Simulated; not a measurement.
# GeSb4Te4: Al on a Sb site

Aim: put Al on a Sb site into a supercell of GeSb4Te4 (P-3m1 host), relax it, and see where its spin, its levels and any extra charge sit.

Program: an electronic-structure code. Level of theory: DFT PBE, scalar-relativistic, plane waves, PAW. These are calculated values, not measurements.

## 1. The system as given

Symmetry: P-3m1, No. 164, trigonal system. Conventional cell: a = 4.334 Å, b = 4.334 Å, c = 17.367 Å, α = 90.00°, β = 90.00°, γ = 120.00°. Ge (site symmetry -3m) has 6 Te at 3.03 Å in its first shell of neighbours. Sb (site symmetry 3m) has 3 Sb at 2.94 Å in its first shell of neighbours. Sb (site symmetry 3m) has 6 Te at 3.03 to 3.21 Å in its first shell of neighbours. Te (site symmetry 3m) has 3 Ge at 3.03 Å and 3 Sb at 3.21 Å in its first shell of neighbours. Te (site symmetry 3m) has 3 Sb at 3.03 Å in its first shell of neighbours.

Coordinates:

```
CELL_PARAMETERS angstrom
8.66850 0.00000 0.00000
-4.33425 7.50714 0.00000
0.00000 0.00000 17.36732
ATOMIC_POSITIONS crystal
Ge 0.00000 0.00000 0.00000
Ge 0.00000 0.50000 0.00000
Ge 0.50000 0.00000 0.00000
Ge 0.50000 0.50000 0.00000
Sb 0.16667 0.33333 0.54452
Sb 0.16667 0.83333 0.54452
Sb 0.66667 0.33333 0.54452
Sb 0.66667 0.83333 0.54452
Sb 0.33333 0.16667 0.45548
Sb 0.33333 0.66667 0.45548
Sb 0.83333 0.16667 0.45548
Sb 0.83333 0.66667 0.45548
Sb 0.33333 0.16667 0.78579
Sb 0.33333 0.66667 0.78579
Sb 0.83333 0.16667 0.78579
Sb 0.83333 0.66667 0.78579
Sb 0.16667 0.33333 0.21421
Sb 0.16667 0.83333 0.21421
Sb 0.66667 0.33333 0.21421
Sb 0.66667 0.83333 0.21421
Te 0.16667 0.33333 0.90180
Te 0.16667 0.83333 0.90180
Te 0.66667 0.33333 0.90180
Te 0.66667 0.83333 0.90180
Te 0.33333 0.16667 0.09820
Te 0.33333 0.66667 0.09820
Te 0.83333 0.16667 0.09820
Te 0.83333 0.66667 0.09820
Te 0.00000 0.00000 0.68722
Te 0.00000 0.50000 0.68722
Te 0.50000 0.00000 0.68722
Te 0.50000 0.50000 0.68722
Te 0.00000 0.00000 0.31278
Te 0.00000 0.50000 0.31278
Te 0.50000 0.00000 0.31278
Te 0.50000 0.50000 0.31278
```

The runs take a perfect supercell of 36 atoms; the defect goes to fractional position (0.167, 0.333, 0.544).

## 2. The perfect supercell

File input.yaml:

```yaml
crystal:
  lattice:
    - [8.668499, 0.0, 0.0]
    - [-4.334249, 7.50714, 0.0]
    - [0.0, 0.0, 17.367316]
  atoms:
    - { symbol: Ge, position: [0.0, 0.0, 0.0] }
    - { symbol: Ge, position: [0.0, 0.5, 0.0] }
    - { symbol: Ge, position: [0.5, 0.0, 0.0] }
    - { symbol: Ge, position: [0.5, 0.5, 0.0] }
    - { symbol: Sb, position: [0.166667, 0.333333, 0.54452] }
    - { symbol: Sb, position: [0.166667, 0.833333, 0.54452] }
    - { symbol: Sb, position: [0.666667, 0.333333, 0.54452] }
    - { symbol: Sb, position: [0.666667, 0.833333, 0.54452] }
    - { symbol: Sb, position: [0.333333, 0.166667, 0.45548] }
    - { symbol: Sb, position: [0.333333, 0.666667, 0.45548] }
    - { symbol: Sb, position: [0.833333, 0.166667, 0.45548] }
    - { symbol: Sb, position: [0.833333, 0.666667, 0.45548] }
    - { symbol: Sb, position: [0.333333, 0.166667, 0.78579] }
    - { symbol: Sb, position: [0.333333, 0.666667, 0.78579] }
    - { symbol: Sb, position: [0.833333, 0.166667, 0.78579] }
    - { symbol: Sb, position: [0.833333, 0.666667, 0.78579] }
    - { symbol: Sb, position: [0.166667, 0.333333, 0.21421] }
    - { symbol: Sb, position: [0.166667, 0.833333, 0.21421] }
    - { symbol: Sb, position: [0.666667, 0.333333, 0.21421] }
    - { symbol: Sb, position: [0.666667, 0.833333, 0.21421] }
    - { symbol: Te, position: [0.166667, 0.333333, 0.9018] }
    - { symbol: Te, position: [0.166667, 0.833333, 0.9018] }
    - { symbol: Te, position: [0.666667, 0.333333, 0.9018] }
    - { symbol: Te, position: [0.666667, 0.833333, 0.9018] }
    - { symbol: Te, position: [0.333333, 0.166667, 0.0982] }
    - { symbol: Te, position: [0.333333, 0.666667, 0.0982] }
    - { symbol: Te, position: [0.833333, 0.166667, 0.0982] }
    - { symbol: Te, position: [0.833333, 0.666667, 0.0982] }
    - { symbol: Te, position: [0.0, 0.0, 0.687221] }
    - { symbol: Te, position: [0.0, 0.5, 0.687221] }
    - { symbol: Te, position: [0.5, 0.0, 0.687221] }
    - { symbol: Te, position: [0.5, 0.5, 0.687221] }
    - { symbol: Te, position: [0.0, 0.0, 0.312779] }
    - { symbol: Te, position: [0.0, 0.5, 0.312779] }
    - { symbol: Te, position: [0.5, 0.0, 0.312779] }
    - { symbol: Te, position: [0.5, 0.5, 0.312779] }
basis:
  ecutwfc: 420
  fft_grid_basis: typed
kpoints:
  mp_grid: { grid: [3, 3, 1] }
hamiltonian:
  xc: pbe
  pseudopotentials: { kind: paw }
scf:
  occupations: { method: gaussian, width: 0.05 }
output:
  forces: true
  stress: false
  eigenvalues: true
  bader: false
  write_density: true
  volumetric_format: npy
```

Command:

```bash
dft run input.yaml --threads 8 --pin off --max-ram 16384MiB --backend cpu --events-out ev --progress --plain --runs-dir out
```

The program printed, shortened:

```text
Warning: the atoms were moved onto the symmetric positions of the space group found under crystal.symmetry.tolerance 1.0e-5 (fractional; no operation is sought that the atoms, as they stand in a round, miss by more than twice it, and no atom is moved by as much as it), and the run uses [...]
Warning: RAYON_NUM_THREADS=8 ignored (pool sized by the plan → 8); use --threads N
[...]
Pseudopotentials: kind: paw
Pseudopotential: Ge, paw, valence charge 14, recommended cutoff 420 eV (normal), Ge.paw
Pseudopotential: Sb, paw, valence charge 15, recommended cutoff 420 eV (normal), Sb.paw
Pseudopotential: Te, paw, valence charge 16, recommended cutoff 420 eV (normal), Te.paw
Functional definition: PBE
[...]
Crystal: 36 atoms, lattice volume = 1130.189 Å³
[...]
SCF iter   9: F=-232614.122148 eV  HF=-232614.122148 eV  |F-HF|=1.02e-8  |Δ(HF+E_count)|=   5.30e-8  Δρ=9.49e-7  dr2=1.54e-8  ethr=1.81e-11  ⟨swp⟩=11.3  Hψ=4524  notcnv=0
[...]
SCF converged after 9 iterations
Free energy (F): -232614.122148 eV
[...]
E sigma→0 (E₀):  -232614.119752 eV
Entropy (-TS):   -0.004792 eV (-0.133 meV/atom)
Fermi energy:    9.324766 eV
[...]
--- Forces (eV/Å), atoms counted from 1 ---
  atom   1  Ge     0.00000000    -0.00000000    -0.00000000
  atom   2  Ge     0.00000000     0.00000000    -0.00000000
  atom   3  Ge    -0.00000000    -0.00000000    -0.00000000
  atom   4  Ge    -0.00000000     0.00000000    -0.00000000
  atom   5  Sb    -0.00000000     0.00000000    -0.00869038
  atom   6  Sb    -0.00000000     0.00000000    -0.00869038
  atom   7  Sb    -0.00000000     0.00000000    -0.00869038
  atom   8  Sb    -0.00000000     0.00000000    -0.00869038
[...]
--- Band table (eV) ---
[...]
```

Wall time 15 s (8 threads of Arm Neoverse V1, shared host); peak memory 4.9 GiB.

## 3. Relaxing the defect cell

Atoms within 3.2 Å of the site are nudged at random by about 0.03 Å, and the nearest get small starting moments, so that symmetry and spin can break.

input.yaml: that of step 2 with these lines changed.

```diff
@@ -10,3 +10,3 @@
     - { symbol: Ge, position: [0.5, 0.5, 0.0] }
-    - { symbol: Sb, position: [0.166667, 0.333333, 0.54452] }
+    - { symbol: Al, position: [0.1695602044, 0.3317005232, 0.5456002304], spin: 0.5 }
     - { symbol: Sb, position: [0.166667, 0.833333, 0.54452] }
@@ -14,5 +14,5 @@
     - { symbol: Sb, position: [0.666667, 0.833333, 0.54452] }
-    - { symbol: Sb, position: [0.333333, 0.166667, 0.45548] }
-    - { symbol: Sb, position: [0.333333, 0.666667, 0.45548] }
-    - { symbol: Sb, position: [0.833333, 0.166667, 0.45548] }
+    - { symbol: Sb, position: [0.3339012467, 0.171357926, 0.4566924997], spin: 0.5 }
+    - { symbol: Sb, position: [0.3329720242, 0.6632034555, 0.4535391798], spin: 0.5 }
+    - { symbol: Sb, position: [0.8433159741, 0.1727233347, 0.4536567375], spin: 0.5 }
     - { symbol: Sb, position: [0.833333, 0.666667, 0.45548] }
@@ -42,2 +42,4 @@
     - { symbol: Te, position: [0.5, 0.5, 0.312779] }
+magnetization:
+  spin_polarized: true
 basis:
@@ -55,5 +57,10 @@
   stress: false
-  eigenvalues: true
+  eigenvalues: false
   bader: false
-  write_density: true
+  write_density: false
   volumetric_format: npy
+  populations: true
+relax:
+  adjacent_minimum: "off"
+  max_steps: 30
+  f_tol: 0.05
```

Command:

```bash
dft run input.yaml --threads 8 --pin off --max-ram 16384MiB --backend cpu --events-out ev --progress --plain --runs-dir out
```

The program printed, shortened:

```text
settings of this run that can trade accuracy for cost: output.eigenvalues: false. Do not mix this run's numbers with those of runs without the same settings; the input reference describes each key
Warning: RAYON_NUM_THREADS=8 ignored (pool sized by the plan → 8); use --threads N
[...]
[... 2 set-up lines as earlier in the session ...]
Pseudopotential: Al, paw, valence charge 3, recommended cutoff 420 eV (normal), Al.paw
[... 1 set-up line as earlier in the session ...]
[...]
WARN: the starting moments were not kept: the SCF closed with an absolute magnetisation of 7.4e-4 μB, where they sum to 2 μB in size (4 sites). That is at most 0.1 of that sum. Measured as dr2_m measures the in/out step, that magnetisation stands 6.2e-9 eV from none, at or under the [...]
    23     Te     16.0312    -0.0000
    24     Te     16.0334    -0.0000
    25     Te     16.0335    -0.0000
    26     Te     16.0334    -0.0000
    27     Te     16.0294    -0.0000
    28     Te     16.0205    -0.0000
    29     Te     16.0205    -0.0000
    30     Te     16.0509    -0.0000
    31     Te     16.0205    -0.0000
    32     Te     16.0281    -0.0000
    33     Te     16.0281    -0.0000
    34     Te     16.0156    -0.0000
    35     Te     16.0281    -0.0000
  spilling = 0.002343 (of n_electrons = 540.000000)
settings of this run that can trade accuracy for cost: output.eigenvalues: false. Do not mix this run's numbers with those of runs without the same settings; the input reference describes each key
```

It took 7.8 min on 8 threads of Arm Neoverse V1, shared host; peak memory 12 GiB.

```tsv
step	energy from step 1 (eV)	largest force component (eV/Å)
1	0.000	0.903
2	-0.180	0.604
3	-0.307	0.082
4	-0.312	0.065
5	-0.317	0.032
```

(Part 1 of 3 ends here.)
